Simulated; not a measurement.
# GeH2O (singlet): wB97M-V, B2PLYP, RKS PBE0, RPA-PBE over a scan of the distance Ge1–O2, cc-pVDZ

Aim: run GeH2O (singlet) with these functionals over a scan of the distance Ge1–O2, and hold them against the top wave-function level at the same points.

Program: an electronic-structure code, Gaussian basis. Level of theory: cc-pVDZ, all electrons in the functionals, frozen cores in the correlation of double hybrids and RPA. These are calculated values, not measurements.

To be run: wB97M-V, B2PLYP, RKS PBE0, RPA-PBE, at 1.587 Å; 1.791 Å; 2.004 Å; 2.451 Å; 3.260 Å; 4.722 Å (not every functional at every point).

12 further runs of the same task are left out: 12 for a known fault of the program. Runs told in other sessions of the task aren't counted.

## 1. What is computed

The geometry derives from a PBE0/def2-TZVP stationary point (not a proven minimum). One bond is set to the value named and the two fragments are kept rigid. No spin-orbit coupling is included. The filled d shell of Ge may be among the frozen orbitals whatever the setting's name suggests.

4 atoms, charge 0, spin multiplicity 1.

Atoms are counted from 1 here; the program's logs count them from 0.

Bond lengths: Ge1–O2 1.791 Å, Ge1–H3 1.599 Å, O2–H4 0.961 Å. Angles: O2–Ge1–H3 92.3°, Ge1–O2–H4 111.5°.

As a file:

```xyz
4

Ge    0.0000   -0.0451    0.3362
O     0.0000    0.1518   -1.4436
H     0.0000    1.5359    0.5766
H     0.0000   -0.6985   -1.8920
```

No dispersion term is added; wB97M-V holds VV10 nonlocal correlation.

The geometry shown and the zero of energy belong to the point 1.791 Å. The yardstick, RCCSDTQ, and other wave-function levels (R restricted, U unrestricted, valence and pair active spaces) come from earlier runs.

## 2. wB97M-V, 1.587 Å

in.yaml

```yaml
crystal:
  periodic: [false, false, false]
  atoms:
    - {symbol: Ge, position_ang: [0.000000, -0.040854, 0.298237]}
    - {symbol: O, position_ang: [0.000000, 0.133613, -1.279144]}
    - {symbol: H, position_ang: [0.000000, 1.540073, 0.538651]}
    - {symbol: H, position_ang: [0.000000, -0.716687, -1.727576]}
basis:
  gaussian: {orbitals: cc-pVDZ}
hamiltonian: {xc: {name: wB97M-V}}
output: {forces: true, orbitals: {seedname: orbitals}}
```

Started as:

```sh
$ dft run in.yaml --threads 1 --pin off --events-out ev --progress --plain --max-ram 4096MiB --backend cpu
```

Standard output, shortened:

```text
Functional definition: wB97M-V
  name "wB97M-V"
  cite "Mardirossian & Head-Gordon, J. Chem. Phys. 144, 214110 (2016) doi:10.1063/1.4952647"
  cite "Becke, J. Chem. Phys. 107, 8554 (1997) doi:10.1063/1.475007"
  cite "Vydrov & Van Voorhis, J. Chem. Phys. 133, 244103 (2010) doi:10.1063/1.3521275"
  # Of w^i u^j: cxij and so on, Table III.
[...]
  gx(w, u) = 1 - cx + cx01*u + cx10*w
  gss(w, u) = css00 + css04*u^4 + css10*w + css20*w^2 + css43*w^4*u^3
  gos(w, u) = cos00 + cos10*w + (cos20 + cos21*u)*w^2 + (cos60 + cos61*u)*w^6
[...]
      + integral(e_c_pw_mod_opposite_spin*gos(b97_w_opposite, b97_u_opposite)) + vv10(b, c)
545 factors; integrals over basis functions are off by at most 1.4e-3 eV
147 factors; integrals over basis functions are off by at most 5.0e-6 eV
[...]
mean field -58592.06950463 eV, -2153.2188391641 hartree, gradient 1.5e-5 eV, S^2 0.000000; 0 other end points of the search recorded, 0 dependent functions left out
[...]
reference -58592.06953539 eV, -2153.2188402943 hartree; 21, 21 occupied and 30, 30 virtual orbitals, 545 factors
Total energy: -58592.06953539 eV, -2153.2188402943 hartree
Atom 0 at     0.000000    -0.040854     0.298237 Å, force    -0.000000    -0.630100     9.195259 eV/Å
Atom 1 at     0.000000     0.133613    -1.279144 Å, force     0.000000     0.727048    -8.937159 eV/Å
Atom 2 at     0.000000     1.540073     0.538651 Å, force    -0.000000     0.030961     0.223569 eV/Å
Atom 3 at     0.000000    -0.716687    -1.727576 Å, force     0.000000    -0.127909    -0.481668 eV/Å
Dipole moment:    -0.000000    -0.308603    -0.182186 e Å
```

Run time: 3.5 s. Hardware: 1 thread of AMD EPYC 7R13, shared host.

## 3. wB97M-V, 1.791 Å

in.yaml

```yaml
crystal:
  periodic: [false, false, false]
  atoms:
    - {symbol: Ge, position_ang: [0.000000, -0.045054, 0.336205]}
    - {symbol: O, position_ang: [0.000000, 0.151798, -1.443563]}
    - {symbol: H, position_ang: [0.000000, 1.535873, 0.576619]}
    - {symbol: H, position_ang: [0.000000, -0.698502, -1.891995]}
basis:
  gaussian: {orbitals: cc-pVDZ}
hamiltonian: {xc: {name: wB97M-V}}
output: {orbitals: {seedname: orbitals}}
```

The command is unchanged.

Standard output, shortened:

```text
Functional definition: wB97M-V
  name "wB97M-V"
  cite "Mardirossian & Head-Gordon, J. Chem. Phys. 144, 214110 (2016) doi:10.1063/1.4952647"
  cite "Becke, J. Chem. Phys. 107, 8554 (1997) doi:10.1063/1.475007"
  cite "Vydrov & Van Voorhis, J. Chem. Phys. 133, 244103 (2010) doi:10.1063/1.3521275"
  # Of w^i u^j: cxij and so on, Table III.
[...]
  gx(w, u) = 1 - cx + cx01*u + cx10*w
  gss(w, u) = css00 + css04*u^4 + css10*w + css20*w^2 + css43*w^4*u^3
  gos(w, u) = cos00 + cos10*w + (cos20 + cos21*u)*w^2 + (cos60 + cos61*u)*w^6
[...]
      + integral(e_c_pw_mod_opposite_spin*gos(b97_w_opposite, b97_u_opposite)) + vv10(b, c)
542 factors; integrals over basis functions are off by at most 1.4e-3 eV
147 factors; integrals over basis functions are off by at most 4.7e-6 eV
[...]
mean field -58592.90823122 eV, -2153.2496617977 hartree, gradient 3.3e-5 eV, S^2 0.000000; 0 other end points of the search recorded, 0 dependent functions left out
reference -58592.90826221 eV, -2153.2496629364 hartree; 21, 21 occupied and 30, 30 virtual orbitals, 542 factors
Total energy: -58592.90826221 eV, -2153.2496629364 hartree
```

It took 3.1 s on 1 thread of AMD EPYC 7R13, shared host.

## 4. wB97M-V, 2.004 Å

in.yaml

```yaml
crystal:
  periodic: [false, false, false]
  atoms:
    - {symbol: Ge, position_ang: [0.000000, -0.049455, 0.375994]}
    - {symbol: O, position_ang: [0.000000, 0.170855, -1.615860]}
    - {symbol: H, position_ang: [0.000000, 1.531472, 0.616408]}
    - {symbol: H, position_ang: [0.000000, -0.679445, -2.064292]}
basis:
  gaussian: {orbitals: cc-pVDZ}
hamiltonian: {xc: {name: wB97M-V}}
output: {forces: true, orbitals: {seedname: orbitals}}
```

Same command.

Standard output, shortened:

```text
Functional definition: wB97M-V
  name "wB97M-V"
  cite "Mardirossian & Head-Gordon, J. Chem. Phys. 144, 214110 (2016) doi:10.1063/1.4952647"
  cite "Becke, J. Chem. Phys. 107, 8554 (1997) doi:10.1063/1.475007"
  cite "Vydrov & Van Voorhis, J. Chem. Phys. 133, 244103 (2010) doi:10.1063/1.3521275"
  # Of w^i u^j: cxij and so on, Table III.
[...]
  gx(w, u) = 1 - cx + cx01*u + cx10*w
  gss(w, u) = css00 + css04*u^4 + css10*w + css20*w^2 + css43*w^4*u^3
  gos(w, u) = cos00 + cos10*w + (cos20 + cos21*u)*w^2 + (cos60 + cos61*u)*w^6
[...]
      + integral(e_c_pw_mod_opposite_spin*gos(b97_w_opposite, b97_u_opposite)) + vv10(b, c)
544 factors; integrals over basis functions are off by at most 1.5e-3 eV
147 factors; integrals over basis functions are off by at most 4.6e-6 eV
[...]
mean field -58592.52576094 eV, -2153.2356062741 hartree, gradient 2.6e-5 eV, S^2 0.000000; 0 other end points of the search recorded, 0 dependent functions left out
[...]
reference -58592.52579239 eV, -2153.2356074299 hartree; 21, 21 occupied and 30, 30 virtual orbitals, 544 factors
Total energy: -58592.52579239 eV, -2153.2356074299 hartree
Atom 0 at     0.000000    -0.049455     0.375994 Å, force     0.000000     0.208206    -3.081210 eV/Å
Atom 1 at     0.000000     0.170855    -1.615860 Å, force     0.000000     0.391154     3.139017 eV/Å
Atom 2 at     0.000000     1.531472     0.616408 Å, force     0.000000    -0.095037    -0.135355 eV/Å
Atom 3 at     0.000000    -0.679445    -2.064292 Å, force    -0.000000    -0.504323     0.077548 eV/Å
Dipole moment:     0.000000    -0.299485     0.233102 e Å
```

Wall time 3.4 s (1 thread of AMD EPYC 7R13, shared host).

From 1.791 Å: +8.8 kcal/mol.

## 5. wB97M-V, 2.451 Å

in.yaml

```yaml
crystal:
  periodic: [false, false, false]
  atoms:
    - {symbol: Ge, position_ang: [0.000000, -0.058674, 0.459344]}
    - {symbol: O, position_ang: [0.000000, 0.210777, -1.976800]}
    - {symbol: H, position_ang: [0.000000, 1.522253, 0.699758]}
    - {symbol: H, position_ang: [0.000000, -0.639523, -2.425232]}
basis:
  gaussian: {orbitals: cc-pVDZ}
magnetization: {spin_polarized: true, initial_magnetization: 0}
hamiltonian: {xc: {name: wB97M-V}}
output: {forces: true, orbitals: {seedname: orbitals}}
```

Launched as before.

Standard output, shortened:

```text
Functional definition: wB97M-V
  name "wB97M-V"
  cite "Mardirossian & Head-Gordon, J. Chem. Phys. 144, 214110 (2016) doi:10.1063/1.4952647"
  cite "Becke, J. Chem. Phys. 107, 8554 (1997) doi:10.1063/1.475007"
  cite "Vydrov & Van Voorhis, J. Chem. Phys. 133, 244103 (2010) doi:10.1063/1.3521275"
  # Of w^i u^j: cxij and so on, Table III.
[...]
  gx(w, u) = 1 - cx + cx01*u + cx10*w
  gss(w, u) = css00 + css04*u^4 + css10*w + css20*w^2 + css43*w^4*u^3
  gos(w, u) = cos00 + cos10*w + (cos20 + cos21*u)*w^2 + (cos60 + cos61*u)*w^6
[...]
      + integral(e_c_pw_mod_opposite_spin*gos(b97_w_opposite, b97_u_opposite)) + vv10(b, c)
544 factors; integrals over basis functions are off by at most 1.5e-3 eV
147 factors; integrals over basis functions are off by at most 6.1e-6 eV
[...]
mean field -58590.74284772 eV, -2153.1700854219 hartree, gradient 5.3e-5 eV, S^2 0.000000; 2 other end points of the search recorded, 0 dependent functions left out
[...]
reference -58590.74287948 eV, -2153.1700865889 hartree; 21, 21 occupied and 30, 30 virtual orbitals, 544 factors
Total energy: -58590.74287948 eV, -2153.1700865889 hartree
Atom 0 at     0.000000    -0.058674     0.459344 Å, force    -0.000000     0.209650    -3.840088 eV/Å
Atom 1 at     0.000000     0.210777    -1.976800 Å, force     0.000000     0.628136     3.855541 eV/Å
Atom 2 at     0.000000     1.522253     0.699758 Å, force     0.000000    -0.104066    -0.225111 eV/Å
Atom 3 at     0.000000    -0.639523    -2.425232 Å, force    -0.000000    -0.733721     0.209658 eV/Å
Dipole moment:     0.000000    -0.307017     0.627969 e Å
```

It took 6.5 s on 1 thread of AMD EPYC 7R13, shared host.

From the report: ⟨S²⟩ of the determinant 0.000 (pure singlet: 0.00).

From 1.791 Å: +49.9 kcal/mol.

## 6. wB97M-V, 3.260 Å

in.yaml

```yaml
crystal:
  periodic: [false, false, false]
  atoms:
    - {symbol: Ge, position_ang: [0.000000, -0.075359, 0.610197]}
    - {symbol: O, position_ang: [0.000000, 0.283030, -2.630044]}
    - {symbol: H, position_ang: [0.000000, 1.505568, 0.850611]}
    - {symbol: H, position_ang: [0.000000, -0.567270, -3.078476]}
basis:
  gaussian: {orbitals: cc-pVDZ}
magnetization: {spin_polarized: true, initial_magnetization: 0}
hamiltonian: {xc: {name: wB97M-V}}
output: {orbitals: {seedname: orbitals}}
```

Same command.

Standard output, shortened:

```text
Functional definition: wB97M-V
  name "wB97M-V"
  cite "Mardirossian & Head-Gordon, J. Chem. Phys. 144, 214110 (2016) doi:10.1063/1.4952647"
  cite "Becke, J. Chem. Phys. 107, 8554 (1997) doi:10.1063/1.475007"
  cite "Vydrov & Van Voorhis, J. Chem. Phys. 133, 244103 (2010) doi:10.1063/1.3521275"
  # Of w^i u^j: cxij and so on, Table III.
[...]
  gx(w, u) = 1 - cx + cx01*u + cx10*w
  gss(w, u) = css00 + css04*u^4 + css10*w + css20*w^2 + css43*w^4*u^3
  gos(w, u) = cos00 + cos10*w + (cos20 + cos21*u)*w^2 + (cos60 + cos61*u)*w^6
[...]
      + integral(e_c_pw_mod_opposite_spin*gos(b97_w_opposite, b97_u_opposite)) + vv10(b, c)
549 factors; integrals over basis functions are off by at most 1.1e-3 eV
147 factors; integrals over basis functions are off by at most 9.1e-6 eV
[...]
mean field -58588.78501264 eV, -2153.0981363096 hartree, gradient 2.8e-6 eV, S^2 0.781272; 5 other end points of the search recorded, 0 dependent functions left out
reference -58588.78504596 eV, -2153.0981375340 hartree; 21, 21 occupied and 30, 30 virtual orbitals, 549 factors
Total energy: -58588.78504596 eV, -2153.0981375340 hartree
```

Wall time 19 s (1 thread of AMD EPYC 7R13, shared host).

From the report: ⟨S²⟩ of the determinant 0.781 (pure singlet: 0.00). The determinant of wB97M-V (⟨S²⟩ 0.78) is far from a pure spin state, so its energy mixes those of several spin states; that is harmless only where they are near-degenerate.

From 1.791 Å: +95.1 kcal/mol.

## 7. wB97M-V, 4.722 Å

in.yaml

```yaml
crystal:
  periodic: [false, false, false]
  atoms:
    - {symbol: Ge, position_ang: [0.000000, -0.105511, 0.882812]}
    - {symbol: O, position_ang: [0.000000, 0.413602, -3.810567]}
    - {symbol: H, position_ang: [0.000000, 1.475416, 1.123226]}
    - {symbol: H, position_ang: [0.000000, -0.436698, -4.258999]}
basis:
  gaussian: {orbitals: cc-pVDZ}
magnetization: {spin_polarized: true, initial_magnetization: 0}
hamiltonian: {xc: {name: wB97M-V}}
output: {forces: true, orbitals: {seedname: orbitals}}
```

Launched as before.

Standard output, shortened:

```text
Functional definition: wB97M-V
  name "wB97M-V"
  cite "Mardirossian & Head-Gordon, J. Chem. Phys. 144, 214110 (2016) doi:10.1063/1.4952647"
  cite "Becke, J. Chem. Phys. 107, 8554 (1997) doi:10.1063/1.475007"
  cite "Vydrov & Van Voorhis, J. Chem. Phys. 133, 244103 (2010) doi:10.1063/1.3521275"
  # Of w^i u^j: cxij and so on, Table III.
[...]
  gx(w, u) = 1 - cx + cx01*u + cx10*w
  gss(w, u) = css00 + css04*u^4 + css10*w + css20*w^2 + css43*w^4*u^3
  gos(w, u) = cos00 + cos10*w + (cos20 + cos21*u)*w^2 + (cos60 + cos61*u)*w^6
[...]
      + integral(e_c_pw_mod_opposite_spin*gos(b97_w_opposite, b97_u_opposite)) + vv10(b, c)
548 factors; integrals over basis functions are off by at most 1.1e-3 eV
147 factors; integrals over basis functions are off by at most 4.0e-5 eV
[...]
mean field -58588.44628136 eV, -2153.0856881648 hartree, gradient 2.3e-6 eV, S^2 1.004142; 5 other end points of the search recorded, 0 dependent functions left out
[...]
reference -58588.44631637 eV, -2153.0856894513 hartree; 21, 21 occupied and 30, 30 virtual orbitals, 548 factors
Total energy: -58588.44631637 eV, -2153.0856894513 hartree
Atom 0 at     0.000000    -0.105511     0.882812 Å, force     0.000000     0.028519    -0.051110 eV/Å
Atom 1 at     0.000000     0.413602    -3.810567 Å, force    -0.000000     0.848284     0.505791 eV/Å
Atom 2 at     0.000000     1.475416     1.123226 Å, force    -0.000000    -0.021158     0.000007 eV/Å
Atom 3 at     0.000000    -0.436698    -4.258999 Å, force     0.000000    -0.855646    -0.454689 eV/Å
Dipole moment:     0.000000    -0.307545    -0.180646 e Å
```

Wall time 55 s (1 thread of AMD EPYC 7R13, shared host).

From the report: ⟨S²⟩ of the determinant 1.004 (pure singlet: 0.00). The determinant of wB97M-V (⟨S²⟩ 1.00) is far from a pure spin state, so its energy mixes those of several spin states; that is harmless only where they are near-degenerate.

From 1.791 Å: +102.9 kcal/mol.

## 8. B2PLYP, 1.587 Å

in.yaml

```yaml
crystal:
  periodic: [false, false, false]
  atoms:
    - {symbol: Ge, position_ang: [0.000000, -0.040854, 0.298237]}
    - {symbol: O, position_ang: [0.000000, 0.133613, -1.279144]}
    - {symbol: H, position_ang: [0.000000, 1.540073, 0.538651]}
    - {symbol: H, position_ang: [0.000000, -0.716687, -1.727576]}
basis:
  gaussian: {orbitals: cc-pVDZ}
hamiltonian: {xc: {name: B2PLYP}}
correlation: {electrons: outside_noble_gas}
```

Same command.

Standard output, shortened:

```text
Functional definition: B2PLYP
  name "B2PLYP"
  cite "Grimme, J. Chem. Phys. 124, 034108 (2006) doi:10.1063/1.2148954"
  cite "Becke, Phys. Rev. A 38, 3098 (1988) doi:10.1103/PhysRevA.38.3098"
  cite "Lee, Yang & Parr, Phys. Rev. B 37, 785 (1988) doi:10.1103/PhysRevB.37.785"
[...]
545 factors; integrals over basis functions are off by at most 1.4e-3 eV
[...]
mean field -58580.27384358 eV, -2152.7853566159 hartree, gradient 3.4e-6 eV, S^2 0.000000; 0 other end points of the search recorded, 0 dependent functions left out
15 core orbitals not correlated: weight in the atoms' cores, before any rotation towards them, 0.949 or more for the frozen orbitals, at most 0.050 for the correlated occupied ones
reference -58580.27395601 eV, -2152.7853607475 hartree; 6, 6 occupied and 30, 30 virtual orbitals, 545 factors
second order -9.02678418 eV of doubles, -0.00000000 eV of singles
Total energy: -58582.71118774 eV, -2152.8749273615 hartree
```

Wall time 1.2 s (1 thread of AMD EPYC 7R13, shared host).

## 9. B2PLYP, 1.791 Å

in.yaml

```yaml
crystal:
  periodic: [false, false, false]
  atoms:
    - {symbol: Ge, position_ang: [0.000000, -0.045054, 0.336205]}
    - {symbol: O, position_ang: [0.000000, 0.151798, -1.443563]}
    - {symbol: H, position_ang: [0.000000, 1.535873, 0.576619]}
    - {symbol: H, position_ang: [0.000000, -0.698502, -1.891995]}
basis:
  gaussian: {orbitals: cc-pVDZ}
hamiltonian: {xc: {name: B2PLYP}}
correlation: {electrons: outside_noble_gas}
```

Same command.

Standard output, shortened:

```text
Functional definition: B2PLYP
  name "B2PLYP"
  cite "Grimme, J. Chem. Phys. 124, 034108 (2006) doi:10.1063/1.2148954"
  cite "Becke, Phys. Rev. A 38, 3098 (1988) doi:10.1103/PhysRevA.38.3098"
  cite "Lee, Yang & Parr, Phys. Rev. B 37, 785 (1988) doi:10.1103/PhysRevB.37.785"
[...]
542 factors; integrals over basis functions are off by at most 1.4e-3 eV
[...]
mean field -58581.09978754 eV, -2152.8157094964 hartree, gradient 2.3e-6 eV, S^2 0.000000; 0 other end points of the search recorded, 0 dependent functions left out
15 core orbitals not correlated: weight in the atoms' cores, before any rotation towards them, 0.993 or more for the frozen orbitals, at most 0.010 for the correlated occupied ones
reference -58581.09990062 eV, -2152.8157136522 hartree; 6, 6 occupied and 30, 30 virtual orbitals, 542 factors
second order -9.30157180 eV of doubles, -0.00000000 eV of singles
Total energy: -58583.61132501 eV, -2152.9080067961 hartree
```

Wall time 1.3 s (1 thread of AMD EPYC 7R13, shared host).

## 10. B2PLYP, 2.004 Å

in.yaml

```yaml
crystal:
  periodic: [false, false, false]
  atoms:
    - {symbol: Ge, position_ang: [0.000000, -0.049455, 0.375994]}
    - {symbol: O, position_ang: [0.000000, 0.170855, -1.615860]}
    - {symbol: H, position_ang: [0.000000, 1.531472, 0.616408]}
    - {symbol: H, position_ang: [0.000000, -0.679445, -2.064292]}
basis:
  gaussian: {orbitals: cc-pVDZ}
hamiltonian: {xc: {name: B2PLYP}}
correlation: {electrons: outside_noble_gas}
```

Same command.

Standard output, shortened:

```text
Functional definition: B2PLYP
  name "B2PLYP"
  cite "Grimme, J. Chem. Phys. 124, 034108 (2006) doi:10.1063/1.2148954"
  cite "Becke, Phys. Rev. A 38, 3098 (1988) doi:10.1103/PhysRevA.38.3098"
  cite "Lee, Yang & Parr, Phys. Rev. B 37, 785 (1988) doi:10.1103/PhysRevB.37.785"
[...]
544 factors; integrals over basis functions are off by at most 1.5e-3 eV
[...]
mean field -58580.71057986 eV, -2152.8014063779 hartree, gradient 8.1e-6 eV, S^2 0.000000; 0 other end points of the search recorded, 0 dependent functions left out
15 core orbitals not correlated: weight in the atoms' cores, before any rotation towards them, 0.998 or more for the frozen orbitals, at most 0.002 for the correlated occupied ones
reference -58580.71069524 eV, -2152.8014106180 hartree; 6, 6 occupied and 30, 30 virtual orbitals, 544 factors
second order -9.57986220 eV of doubles, -0.00000000 eV of singles
Total energy: -58583.29725803 eV, -2152.8964650475 hartree
```

It took 1.2 s on 1 thread of AMD EPYC 7R13, shared host.

From 1.791 Å: +7.2 kcal/mol.

## 11. B2PLYP, 2.451 Å

in.yaml

```yaml
crystal:
  periodic: [false, false, false]
  atoms:
    - {symbol: Ge, position_ang: [0.000000, -0.058674, 0.459344]}
    - {symbol: O, position_ang: [0.000000, 0.210777, -1.976800]}
    - {symbol: H, position_ang: [0.000000, 1.522253, 0.699758]}
    - {symbol: H, position_ang: [0.000000, -0.639523, -2.425232]}
basis:
  gaussian: {orbitals: cc-pVDZ}
magnetization: {spin_polarized: true, initial_magnetization: 0}
hamiltonian: {xc: {name: B2PLYP}}
correlation: {electrons: outside_noble_gas}
```

Launched as before.

Standard output, shortened:

```text
Functional definition: B2PLYP
  name "B2PLYP"
  cite "Grimme, J. Chem. Phys. 124, 034108 (2006) doi:10.1063/1.2148954"
  cite "Becke, Phys. Rev. A 38, 3098 (1988) doi:10.1103/PhysRevA.38.3098"
  cite "Lee, Yang & Parr, Phys. Rev. B 37, 785 (1988) doi:10.1103/PhysRevB.37.785"
[...]
544 factors; integrals over basis functions are off by at most 1.5e-3 eV
[...]
mean field -58578.94911377 eV, -2152.7366736931 hartree, gradient 2.1e-6 eV, S^2 0.000000; 5 other end points of the search recorded, 0 dependent functions left out
15 core orbitals not correlated: weight in the atoms' cores, before any rotation towards them, 0.999 or more for the frozen orbitals, at most 0.000 for the correlated occupied ones
reference -58578.94923392 eV, -2152.7366781086 hartree; 6, 6 occupied and 30, 30 virtual orbitals, 544 factors
second order -10.11271238 eV of doubles, -0.00000000 eV of singles
Total energy: -58581.67966626 eV, -2152.8370196465 hartree
```

Wall time 3.2 s (1 thread of AMD EPYC 7R13, shared host).

From the report: ⟨S²⟩ of the determinant 0.000 (pure singlet: 0.00).

From 1.791 Å: +44.5 kcal/mol.

## 12. B2PLYP, 3.260 Å

in.yaml

```yaml
crystal:
  periodic: [false, false, false]
  atoms:
    - {symbol: Ge, position_ang: [0.000000, -0.075359, 0.610197]}
    - {symbol: O, position_ang: [0.000000, 0.283030, -2.630044]}
    - {symbol: H, position_ang: [0.000000, 1.505568, 0.850611]}
    - {symbol: H, position_ang: [0.000000, -0.567270, -3.078476]}
basis:
  gaussian: {orbitals: cc-pVDZ}
magnetization: {spin_polarized: true, initial_magnetization: 0}
hamiltonian: {xc: {name: B2PLYP}}
correlation: {electrons: outside_noble_gas}
```

The command is unchanged.

Standard output, shortened:

```text
Functional definition: B2PLYP
  name "B2PLYP"
  cite "Grimme, J. Chem. Phys. 124, 034108 (2006) doi:10.1063/1.2148954"
  cite "Becke, Phys. Rev. A 38, 3098 (1988) doi:10.1103/PhysRevA.38.3098"
  cite "Lee, Yang & Parr, Phys. Rev. B 37, 785 (1988) doi:10.1103/PhysRevB.37.785"
[...]
549 factors; integrals over basis functions are off by at most 1.1e-3 eV
[...]
mean field -58577.61778393 eV, -2152.6877482239 hartree, gradient 9.5e-9 eV, S^2 0.880137; 11 other end points of the search recorded, 0 dependent functions left out
15 core orbitals not correlated: weight in the atoms' cores, before any rotation towards them, 0.999 or more for the frozen orbitals, at most 0.000 for the correlated occupied ones
reference -58577.61790962 eV, -2152.6877528432 hartree; 6, 6 occupied and 30, 30 virtual orbitals, 549 factors
second order -7.28712944 eV of doubles, -0.00000000 eV of singles
Total energy: -58579.58543457 eV, -2152.7600580515 hartree
```

Run time: 10 s. Hardware: 1 thread of AMD EPYC 7R13, shared host.

From the report: ⟨S²⟩ of the determinant 0.880 (pure singlet: 0.00). The determinant of B2PLYP (⟨S²⟩ 0.88) is far from a pure spin state, so its energy mixes those of several spin states; that is harmless only where they are near-degenerate.

From 1.791 Å: +92.8 kcal/mol.

(Continued in part 2 of 2.)
